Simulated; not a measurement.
Program: an electronic-structure code.

Input file:

```yaml
crystal:
  lattice:
    - [5.1726978548, 0.0, 0.0]
    - [0.2058617125, 7.2084034966, 0.0]
    - [0.3454062511, 2.870242762, 7.9044646849]
  atoms:
    - { symbol: Li, position: [0.17998799, 0.06637846, 0.10043316] }
    - { symbol: Li, position: [0.32263355, 0.97498525, 0.75777863] }
    - { symbol: Li, position: [0.30830834, 0.25465094, 0.37530779] }
    - { symbol: Li, position: [0.62705567, 0.73726688, 0.64354308] }
    - { symbol: Li, position: [0.71318856, 0.03025763, 0.25371478] }
    - { symbol: Li, position: [0.84778521, 0.9352737, 0.90218526] }
    - { symbol: B, position: [0.19354583, 0.87459906, 0.43595929] }
    - { symbol: B, position: [0.33898887, 0.68246167, 0.06655744] }
    - { symbol: B, position: [0.65461749, 0.31825996, 0.91047226] }
    - { symbol: B, position: [0.80622072, 0.11365105, 0.56922322] }
    - { symbol: Bi, position: [0.16082081, 0.43556004, 0.72378878] }
    - { symbol: Bi, position: [0.83864349, 0.56316673, 0.28298454] }
    - { symbol: O, position: [0.09292104, 0.18949772, 0.58737296] }
    - { symbol: O, position: [0.2498468, 0.50892595, 0.20319632] }
    - { symbol: O, position: [0.12312538, 0.80366567, 0.98700676] }
    - { symbol: O, position: [0.29592668, 0.77993919, 0.59890915] }
    - { symbol: O, position: [0.31251758, 1.01010359, 0.30047735] }
    - { symbol: O, position: [0.39383698, 0.27232425, 0.92826172] }
    - { symbol: O, position: [0.57275161, 0.72886363, 0.0460582] }
    - { symbol: O, position: [0.69110064, -0.00513774, 0.68930069] }
    - { symbol: O, position: [0.69075578, 0.23850768, 0.42664881] }
    - { symbol: O, position: [0.82716559, 0.1940124, 0.00197238] }
    - { symbol: O, position: [0.74247683, 0.47155184, 0.7861348] }
    - { symbol: O, position: [0.9582404, 0.78101451, 0.42798719] }
basis:
  ecutwfc: 500.0
kpoints:
  mp_grid: { grid: [2, 1, 1] }
hamiltonian:
  xc: r2scan
  dispersion: d3bj
scf:
  occupations: { method: fermi_dirac, width: 0.05 }
  lower_state_search: "off"
  max_iter: 51
md:
  timestep: 1
  n_steps: 20
  ensemble: langevin
  temperature: 1920.0
  initial_velocities: maxwell_boltzmann
  seed: 358480
  friction: 0.05
```

Launched with:

```bash
$ dft run input.yaml --threads 1 --pin off --max-ram 3072MiB --backend cpu --events-out ev --progress --plain --runs-dir out
```

Task: Does this input run?

Result: The program refused the input.

```
Error: YAML parse error: error: line 45 column 13: unknown variant `langevin`, expected one of nve, nve_milne, nvt_langevin, nvt_nose_hoover, npt_langevin
  --> <input>:45:13
   |
43 |   timestep: 1
44 |   n_steps: 20
45 |   ensemble: langevin
   |             ^ unknown variant `langevin`, expected one of nve, nve_milne, nvt_langevin, nvt_nose_hoover, npt_langevin
46 |   temperature: 1920.0
47 |   initial_velocities: maxwell_boltzmann
```

Run time: the r2SCAN-D3(BJ) dynamics run behind this (24 atoms in its input) lasted 0.02 s of wall time on one thread of Arm Neoverse V2. The host was shared, so the time is rough. The program was a development build.
